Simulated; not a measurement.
**YAl2Pd5: further runs on the relaxed cell**

This session takes YAl2Pd5 and sets out to compute bands, density of states and charges and compare with the cell as listed.

Program: an electronic-structure code. Level of theory: DFT r2SCAN, scalar-relativistic, plane waves, PAW. These are calculated values, not measurements.

1 further run of the same task is left out (set aside as unsound or not needed).

**1. Starting point**

The structure is tetragonal, space group I4/mmm (No. 139). Conventional cell: a = 4.110 Å, b = 4.110 Å, c = 14.874 Å, α = 90.00°, β = 90.00°, γ = 90.00°. Around Y (site symmetry 4/mmm) lie 12 Pd at 2.91 to 2.98 Å. Al (site symmetry 4mm) has 8 Pd at 2.55 to 2.61 Å and 4 Al at 2.91 Å as nearest neighbours. Pd (site symmetry 4/mmm) has 4 Y at 2.91 Å and 8 Pd at 2.98 Å as nearest neighbours. Pd (site symmetry 2mm) has 4 Al at 2.55 to 2.61 Å and 6 Pd at 2.91 to 2.98 Å and 2 Y at 2.98 Å as nearest neighbours.

As a file:

```
Y Al Pd
1.0
    -2.05521    2.05521    7.43707
     2.05521   -2.05521    7.43707
     2.05521    2.05521   -7.43707
Y Al Pd
1 2 5
Direct
  0.00000 0.00000 0.00000
  0.74670 0.74670 0.00000
  0.25330 0.25330 0.00000
  0.50000 0.50000 0.00000
  0.85524 0.35524 0.50000
  0.35524 0.85524 0.50000
  0.14476 0.64476 0.50000
  0.64476 0.14476 0.50000
```

It goes back to an entry of the Materials Project.

This cell was relaxed beforehand with the same method: volume 15.71 Å³/atom, gap on the mesh none (metal).

**2. Electronic structure at the relaxed geometry**

File input.yaml:

```yaml
crystal:
  lattice:
    - [-2.0552146081, 2.0552146081, 7.4370652474]
    - [2.0552146081, -2.0552146081, 7.4370652474]
    - [2.0552146081, 2.0552146081, -7.4370652474]
  atoms:
    - { symbol: "Y", position: [0.0, 0.0, 0.0] }
    - { symbol: Al, position: [0.7466969394, 0.7466969394, 0.0] }
    - { symbol: Al, position: [0.2533030606, 0.2533030606, 0.0] }
    - { symbol: Pd, position: [0.5, 0.5, 0.0] }
    - { symbol: Pd, position: [0.8552359074, 0.3552359074, 0.5] }
    - { symbol: Pd, position: [0.3552359074, 0.8552359074, 0.5] }
    - { symbol: Pd, position: [0.1447640926, 0.6447640926, 0.5] }
    - { symbol: Pd, position: [0.6447640926, 0.1447640926, 0.5] }
basis:
  ecutwfc: 500
kpoints:
  mp_grid: { grid: [12, 12, 12] }
  band_path:
    path:
      - [[0.0, 0.0, 0.0], [0.0, 0.0, 0.5], [0.25, 0.25, 0.25], [0.0, 0.5, 0.0], [0.0, 0.0, 0.0], [0.5, 0.5, -0.5], [0.26909199, 0.73090801, -0.26909199]]
      - [[-0.26909199, 0.26909199, 0.26909199], [0.0, 0.0, 0.0]]
      - [[0.0, 0.0, 0.5], [-0.03818398, 0.03818398, 0.5]]
      - [[0.5, 0.5, -0.03818398], [0.5, 0.5, -0.5]]
    npoints: 14
hamiltonian:
  xc: r2scan
scf:
  occupations: { method: gaussian, width: 0.1 }
  n_extra_bands: 20
output:
  forces: true
  stress: true
  eigenvalues: true
  populations: true
  dos: { projected: true, de: 0.02, nscf_kmesh: { grid: [18, 18, 18] } }
  bader: true
  write_density: true
  write_potential: true
  elf: true
  volumetric_format: npy
```

Launch:

```sh
$ dft run input.yaml --threads 2 --pin off --max-ram 5120MiB --backend cpu --events-out ev --progress --plain --runs-dir out
```

Output:

```text
Warning: RAYON_NUM_THREADS=2 ignored (pool sized by the plan → 2); use --threads N
basis.fft_grid_basis auto: the FFT boxes are laid along the combinations [[1, -1, 0], [0, 1, 0], [1, 0, 1]] of the cell's own vectors, 5.813, 7.985 and 4.110 Å long. The dense box has 45×60×30 points. Along the cell's own vectors, as sized, it would have 60×60×60, 2.67 times as many. Of the 16 symmetry operations that the crystal satisfies within crystal.symmetry.tolerance (time reversal apart; of a slab, those that keep its plane) the dense box along the cell's own vectors carries 16, and the one as laid loses 14 of those. basis.fft_grid_basis: typed keeps the cell's own vectors: state it where this run's energies or levels are differenced outside the engine with another run's, or held beside a run that keeps those vectors. Those combinations have planes normal to reciprocal vector 3, as the cell's own vectors have. Each planar average written beside output.write_density, output.write_potential has a row for each plane of the box: 30. The volumetric files lie along those combinations, not along the cell's own vectors: a cube or XSF file states them, and fields.json those of NumPy files.
scf.n_extra_bands = 20 over 54 filled bands (N_el = 107.0): the run solves 74 bands
Engine: dft, aarch64-unknown-linux-gnu
Pseudopotentials: kind: paw
Pseudopotential: Y, paw, valence charge 11, recommended cutoff 500 eV (meta_gga), Y.paw
Pseudopotential: Al, paw, valence charge 3, recommended cutoff 500 eV (meta_gga), Al.paw
Pseudopotential: Pd, paw, valence charge 18, recommended cutoff 500 eV (meta_gga), Pd.paw
Functional definition: r2SCAN
  parameter k0 = 0.174
  parameter k1 = 0.065
  parameter a1 = 4.9479
  exchange = r2scan_x(k0 = k0, k1 = k1, a1 = a1)
  correlation = r2scan_c
Crystal: 8 atoms, lattice volume = 125.654 Å³
Basis set: ecut = 500 eV, 3187 PW (Γ), FFT grids on a1−a2, a2, a1+a3, exchange–correlation on 180×240×120 points (64 copies of the dense FFT grid, shifted against one another)
Bands: 74, of which v1, the nominal top of the filled ones, is band 54 counted from 1 (53 counted from 0)
Symmetry: 16 space group operations
Space group: I4/mmm (ITA 139), of the structure as read, at distance tolerance 5.0e-5 Å
k-points: 163 of 1728
Non-local potential: Y, projectors of the file, l = 0: 3, l = 1: 2, l = 2: 2, l = 3: 1
Non-local potential: Al, projectors of the file, l = 0: 2, l = 1: 2, l = 2: 1
Non-local potential: Pd, projectors of the file, l = 0: 2, l = 1: 2, l = 2: 2, l = 3: 1
PAW form: soft (Blöchl's): semilocal exchange-correlation on the pseudo side does not see the compensation charge
PAW frozen core: Y, regenerated for the run's functional (the file was generated under x = pbe(κ = 0.804, μ = 0.2195149727645171), c = pbe(β = 0.06672455060314922))
PAW frozen core: Al, regenerated for the run's functional (the file was generated under x = pbe(κ = 0.804, μ = 0.2195149727645171), c = pbe(β = 0.06672455060314922))
PAW frozen core: Pd, regenerated for the run's functional (the file was generated under x = pbe(κ = 0.804, μ = 0.2195149727645171), c = pbe(β = 0.06672455060314922))
PAW one-centre angular grid: Y, 590 points (default); XC on 160 Gauss nodes
PAW one-centre angular grid: Al, 302 points (default); XC on 160 Gauss nodes
PAW one-centre angular grid: Pd, 590 points (default); XC on 160 Gauss nodes
Initial density: superposition of atomic densities (neutral atoms: chi_scale 0, normalization atom), corrected by the library's trained network
Initial wavefunctions: pseudopotential atomic-orbital guess
Functional: x = r2scan, c = r2scan; τ floored in thin density (d = 2e-4 eV/Å³)
SCF iter   1: F=—  HF=-39876.883068 eV  |F-HF|=—  |Δ(HF+E_count)|=         —  Δρ=1.31e-2  dr2=2.21e-1  dr2_τ=6.97e-2  ethr=1.77e-3  ⟨swp⟩=5.3  Hψ=47082  notcnv=0  defer=721
preconditioner: auto → Kerker (q_TF=auto, 2.656 Å⁻¹)  [metal: Δε(μ)=0.024 eV  Ē_g=11.954 eV  σ=0.100 eV  W_gap=0.13  n_scr=42 (ndim 8)  ℏωp=26.7 eV  f_vac=0.000  D(μ)=1.78/eV (n_scr^D=10)]
SCF iter   2: F=—  HF=-39876.998900 eV  |F-HF|=—  |Δ(HF+E_count)|=   1.16e-1  Δρ=6.59e-3  dr2=3.72e-2  dr2_τ=3.72e-3  ethr=2.06e-4  ⟨swp⟩=2.4  Hψ=18601  notcnv=0  defer=2325
SCF iter   3: F=—  HF=-39876.992096 eV  |F-HF|=—  |Δ(HF+E_count)|=   6.80e-3  Δρ=2.61e-3  dr2=1.27e-2  dr2_τ=4.57e-4  ethr=3.47e-5  ⟨swp⟩=2.3  Hψ=17786  notcnv=0  defer=2325
SCF iter   4: F=—  HF=-39876.989734 eV  |F-HF|=—  |Δ(HF+E_count)|=   2.36e-3  Δρ=7.04e-4  dr2=6.92e-4  dr2_τ=6.16e-5  ethr=1.19e-5  ⟨swp⟩=2.0  Hψ=14398  notcnv=0  defer=2325
SCF iter   5: F=—  HF=-39876.989702 eV  |F-HF|=—  |Δ(HF+E_count)|=   3.20e-5  Δρ=3.95e-4  dr2=3.30e-4  dr2_τ=1.73e-5  ethr=6.46e-7  ⟨swp⟩=2.0  Hψ=14347  notcnv=0  defer=2325
SCF iter   6: F=—  HF=-39876.989662 eV  |F-HF|=—  |Δ(HF+E_count)|=   3.97e-5  Δρ=1.25e-4  dr2=3.78e-5  dr2_τ=1.74e-6  ethr=3.09e-7  ⟨swp⟩=2.4  Hψ=12899  notcnv=0  defer=2325
SCF iter   7: F=—  HF=-39876.989551 eV  |F-HF|=—  |Δ(HF+E_count)|=   1.12e-4  Δρ=4.14e-5  dr2=2.31e-6  dr2_τ=8.93e-8  ethr=3.54e-8  ⟨swp⟩=2.0  Hψ=14866  notcnv=0  defer=2325
SCF iter   8: F=—  HF=-39876.989551 eV  |F-HF|=—  |Δ(HF+E_count)|=   5.85e-7  Δρ=1.33e-5  dr2=3.08e-7  dr2_τ=9.65e-9  ethr=2.16e-9  ⟨swp⟩=2.0  Hψ=14025  notcnv=0  defer=2325
SCF iter   9: F=-39876.989551 eV  HF=-39876.989551 eV  |F-HF|=1.56e-9  |Δ(HF+E_count)|=   1.00e-7  Δρ=3.27e-6  dr2=2.12e-8  dr2_τ=8.75e-10  ethr=9.35e-11  ⟨swp⟩=14.4  Hψ=86139  notcnv=0
SCF 1 converged in 9 iterations: F = -39876.989551 eV  dr2 = 2.12e-8
NSCF: frozen V_eff on 130 k-points
NSCF: frozen V_eff on 480 k-points
SCF converged after 9 iterations
Free energy (F): -39876.989551 eV
Harris-Foulkes:  -39876.989551 eV  (|F-HF|=1.56e-9)
Internal energy: -39876.980884 eV  (E = F + TS)
E sigma→0 (E₀):  -39876.985218 eV
Entropy (-TS):   -0.008668 eV (-1.083 meV/atom)
Fermi energy:    16.551759 eV
--- Per-component energies (eV) ---
  E_band       = -1104.602977
  E_kinetic    = 2938.934717
  E_local      = -11663.717028  (includes V_loc(G=0)·N_el)
  E_nonlocal   = 1150.848404
  E_hartree    = 4811.603614
  E_xc         = -1050.113103
  E_vxc        = -1461.428567  (∫ρ·V_xc dr)
  E_paw        = -22648.124550  (= ΣΔE_a)
  E_vpaw       = -1795.826667  (= ΣTr[D̂ρ^β])
  E_aug_tail   = 0.000545  (compensation charges beyond the density's cutoff)
  E_vtau       = 103.381214  (kinetic-family band-sum trace: ∫τ·v_τ [+ j·A + Jᵃ·Aᵃ] dr)
  E_ewald      = -13413.878880
  E_core_change = -2.534602  (= ΣΔE_core)
  E_smearing   = -0.008668  (= −TS)
  E_closure    = -0.000000  (closes the sum)
  Σ components = -39876.989551   (vs F -39876.989551, Δ=0.00e0)
--- Forces (eV/Å), atoms counted from 1 ---
  atom   1  Y      0.00000000     0.00000000     0.00000000
  atom   2  Al     0.00000000     0.00000000     0.00028338
  atom   3  Al     0.00000000    -0.00000000    -0.00028338
  atom   4  Pd    -0.00000000     0.00000000     0.00000000
  atom   5  Pd     0.00000000    -0.00000000    -0.00257690
  atom   6  Pd    -0.00000000     0.00000000    -0.00257690
  atom   7  Pd     0.00000000    -0.00000000     0.00257690
  atom   8  Pd     0.00000000     0.00000000     0.00257690
  max |Σ_I F_I| component: 6.07e-18 eV/Å
--- Stress (GPa, compression-positive) ---
       -0.005598       0.000000       0.000000
        0.000000      -0.005598       0.000000
        0.000000       0.000000      -0.018892
  P = ⅓ Tr σ = -0.0100 GPa (-0.100 kbar)
--- Band table (eV; the first three rows and the last of 163) ---
  k-point 0: bands = ["-70.7192", "-70.7173", "-70.7000", "-70.6983", "-70.1421", "-35.6666", "-35.6666", "-35.6646", "-35.6646", "-35.6604", "-35.6323", "-35.6305", "-35.6029", "-35.5401", "-35.5401", "-35.5369", "-35.5369", "-35.1040", "-35.1040", "-34.9396", "-27.2899", "-6.7010", "-6.6544", "-6.6544", "6.6322", "10.2934", "10.5521", "10.8259", "10.9227", "10.9227", "11.2840", "11.4315", "11.7898", "11.8451", "11.8941", "12.7188", "12.7188", "12.7491", "13.2017", "13.4369", "13.4369", "13.4511", "13.4511", "14.0674", "14.0674", "14.3912", "14.3992", "14.4666", "14.5451", "15.0416", "15.4431", "15.4615", "17.3534", "17.3534", "19.4478", "19.6204", "19.7976", "19.7976", "19.9148", "20.0166", "20.4713", "21.6289", "21.6289", "21.9809", "24.6788", "24.6788", "24.6849", "25.0602", "25.1135", "26.1234", "26.1234", "27.0254", "27.3571", "27.4375"]
  k-point 1: bands = ["-70.7185", "-70.7167", "-70.7007", "-70.6990", "-70.1421", "-35.6679", "-35.6658", "-35.6596", "-35.6582", "-35.6562", "-35.6331", "-35.6294", "-35.6040", "-35.5487", "-35.5458", "-35.5390", "-35.5359", "-35.1041", "-35.1040", "-34.9395", "-27.2890", "-6.6999", "-6.6650", "-6.6599", "6.7594", "10.3951", "10.4490", "10.9208", "10.9833", "11.1053", "11.3643", "11.4990", "11.8169", "11.9117", "11.9860", "12.5878", "12.6656", "12.7950", "13.1820", "13.3837", "13.4562", "13.4605", "13.5090", "13.9725", "14.0025", "14.3876", "14.4076", "14.4549", "14.4851", "14.9563", "15.2143", "15.2957", "17.0973", "17.1997", "18.8663", "19.0528", "19.8409", "20.0063", "20.1457", "20.3346", "20.8312", "21.7258", "21.8642", "21.8781", "23.2942", "24.7982", "24.8333", "25.1934", "25.8782", "25.9457", "26.2863", "26.5107", "27.1269", "27.8885"]
  k-point 2: bands = ["-70.7168", "-70.7149", "-70.7024", "-70.7007", "-70.1421", "-35.6717", "-35.6692", "-35.6574", "-35.6364", "-35.6345", "-35.6333", "-35.6266", "-35.6068", "-35.5721", "-35.5697", "-35.5359", "-35.5330", "-35.1045", "-35.1040", "-34.9393", "-27.2869", "-6.6967", "-6.6899", "-6.6746", "7.1279", "10.1837", "10.7859", "11.1146", "11.1962", "11.4694", "11.5340", "11.6104", "11.8696", "12.1373", "12.2426", "12.2560", "12.5202", "13.0093", "13.2357", "13.3597", "13.4137", "13.4688", "13.5814", "13.7425", "13.8791", "14.1781", "14.2029", "14.3301", "14.4332", "14.6690", "15.0092", "15.0666", "16.6294", "16.9284", "17.9695", "18.3129", "19.5979", "19.9627", "19.9951", "20.7249", "21.2166", "21.7175", "21.8778", "22.5469", "22.9037", "25.0001", "25.0227", "25.3205", "25.5865", "25.6532", "26.5498", "26.7080", "27.0739", "27.3592"]
  k-point 162: bands = ["-70.7191", "-70.7174", "-70.7000", "-70.6983", "-70.1421", "-35.6675", "-35.6675", "-35.6637", "-35.6637", "-35.6624", "-35.6327", "-35.6283", "-35.6026", "-35.5391", "-35.5391", "-35.5379", "-35.5379", "-35.1040", "-35.1040", "-34.9398", "-27.2899", "-6.7014", "-6.6544", "-6.6544", "6.7784", "9.6763", "10.3200", "11.1165", "11.1326", "11.1326", "11.4749", "11.5032", "11.5931", "11.6432", "11.6773", "12.0150", "12.0150", "13.2466", "13.2783", "13.2783", "13.7569", "13.9713", "13.9713", "14.3930", "14.4373", "14.4886", "14.5366", "14.5694", "14.5694", "15.4426", "15.4619", "16.2383", "16.9745", "16.9745", "17.1322", "19.0812", "19.0812", "19.1836", "20.0052", "20.1484", "20.8165", "22.0123", "23.4058", "23.4058", "24.1303", "24.1303", "24.4601", "24.5897", "25.0038", "25.6207", "25.6207", "27.8327", "27.8767", "28.1464"]
--- Löwdin populations: 8 sites ---
  site symbol       q [e]
     0      Y     11.5515
     1     Al      3.7055
     2     Al      3.7055
     3     Pd     17.3977
     4     Pd     17.3827
     5     Pd     17.3827
     6     Pd     17.3827
     7     Pd     17.3827
  spilling = 0.010364 (of n_electrons = 107.000000)
--- Bader charges: 8 sites ---
  site symbol  charge [e]  shift [e]
     0      Y      1.7493     0.0000
     1     Al      1.9469     0.0010
     2     Al      1.9469     0.0010
     3     Pd     -0.6456     0.0000
     4     Pd     -1.2494     0.0005
     5     Pd     -1.2494     0.0005
     6     Pd     -1.2493     0.0005
     7     Pd     -1.2494     0.0005
  estimated error of the sums over rays = 4.2e-4 e
```

Wall time 5.8 min (2 threads of Arm Neoverse V2, shared host); peak memory 3.2 GiB.

Site by site:

| atom | Löwdin electrons | Bader charge (e) | Bader volume (Å³) |
| --- | --- | --- | --- |
| Y1 | 11.55 | +1.75 | 13.6 |
| Al2 | 3.71 | +1.95 | 5.8 |
| Al3 | 3.71 | +1.95 | 5.8 |
| Pd4 | 17.40 | -0.65 | 19.6 |
| Pd5 | 17.38 | -1.25 | 20.2 |
| Pd6 | 17.38 | -1.25 | 20.2 |
| Pd7 | 17.38 | -1.25 | 20.2 |
| Pd8 | 17.38 | -1.25 | 20.2 |

The Löwdin counts miss 1.11 of the 107 electrons, which the atomic orbitals do not span, so they are no charges.

From bands.tsv, the levels nearest the Fermi level at the path's corners, in eV from the Fermi level:

```
point  band 51  band 52  band 53  band 54  band 55  band 56  band 57  band 58
    Γ    -1.11    -1.09     0.80     0.80     2.90     3.07     3.25     3.25
    X    -1.85    -1.47    -0.86    -0.81    -0.38     1.15     1.21     1.96
    P    -1.84    -1.33    -1.22    -0.52    -0.52     1.18     1.18     2.13
    N    -2.19    -1.65    -0.98    -0.34     1.65     1.97     2.33     2.95
    Γ    -1.11    -1.09     0.80     0.80     2.90     3.07     3.25     3.25
    M    -1.09    -0.31     0.42     0.42     0.58     2.53     2.53     2.63
    S    -2.08    -1.66    -1.11    -0.07     1.96     1.98     1.98     2.98
   S0    -2.08    -1.66    -1.11    -0.07     1.96     1.98     1.98     2.98
    Γ    -1.11    -1.09     0.80     0.80     2.90     3.07     3.25     3.25
    X    -1.85    -1.47    -0.86    -0.81    -0.38     1.15     1.21     1.96
    R    -1.91    -1.46    -0.83    -0.75    -0.25     1.21     1.21     1.97
    G    -1.91    -1.46    -0.83    -0.75    -0.25     1.21     1.21     1.97
    M    -1.09    -0.31     0.42     0.42     0.58     2.53     2.53     2.63
```

Counts of states by energy window (eV from the Fermi level), total and by projection:

```
from  to  total  Y 4d  Al 3p  Pd 4d
  -8  -7   1.32  0.01   0.38   0.45
  -7  -6   1.67  0.02   0.44   0.85
  -6  -5   4.87  0.12   1.16   3.27
  -5  -4  13.63  0.54   0.59  11.76
  -4  -3  13.62  0.32   0.40  12.54
  -3  -2  14.59  0.47   0.50  13.07
  -2  -1   5.06  0.26   0.48   3.88
  -1   0   2.71  0.46   0.74   0.97
   0   1   1.70  0.23   0.59   0.56
   1   2   3.26  0.98   0.53   0.56
   2   3   4.76  2.55   0.42   0.70
   3   4   2.30  0.93   0.38   0.28
   4   5   3.53  1.49   0.54   0.25
   5   6   3.68  0.75   0.59   0.21
```

Below -8 eV lie 50 or so more states.

Axes a, b and c in the maps are those of this run's conventional cell (a, b, c = 4.110, 4.110, 14.874 Å).

Density in a lattice plane of the grid's cell (edges 4.11 and 14.87 Å, at 0.000 of the third edge), which holds Y and Al and Pd.

Ten even steps from '0' (0.06 e/Å³) to '9' (13.80 e/Å³):
```
100000
000300
002920
000100
000000
000100
002920
000300
200000
920002
200000
000300
002920
000100
000000
000100
002920
000300
100000
210001
```
Columns run along the first of these edges and rows up along the second, over one cell in 6 and 20 even steps from the bottom left corner. Atoms in the plane (fractional): Y at (0.00, 0.00), Al at (0.00, 0.75), Al at (0.00, 0.25), Pd at (0.00, 0.50), Pd at (0.50, 0.86), Pd at (0.50, 0.36), Pd at (0.50, 0.14), Pd at (0.50, 0.64).

ELF in the same plane.

Ten even steps from '0' (0.08) to '9' (0.83):
```
941214
013531
325252
252425
013131
053435
325252
112521
522222
152125
522222
112521
325252
053435
013131
252425
325252
013531
941214
390109
```
Columns run along the first of these edges and rows up along the second, over one cell in 6 and 20 even steps from the bottom left corner. Atoms in the plane (fractional): Y at (0.00, 0.00), Al at (0.00, 0.75), Al at (0.00, 0.25), Pd at (0.00, 0.50), Pd at (0.50, 0.86), Pd at (0.50, 0.36), Pd at (0.50, 0.14), Pd at (0.50, 0.64).

Both are smooth fields of the valence electrons: close to the nuclei they are not physical.

The highest ELF values outside the cores: 0.53 on the Al–Pd line, 1.0 Å from Al; 0.50 beside Al, off the lines to its neighbours, 1.0 Å from Al.

[end of part 1 of 2]
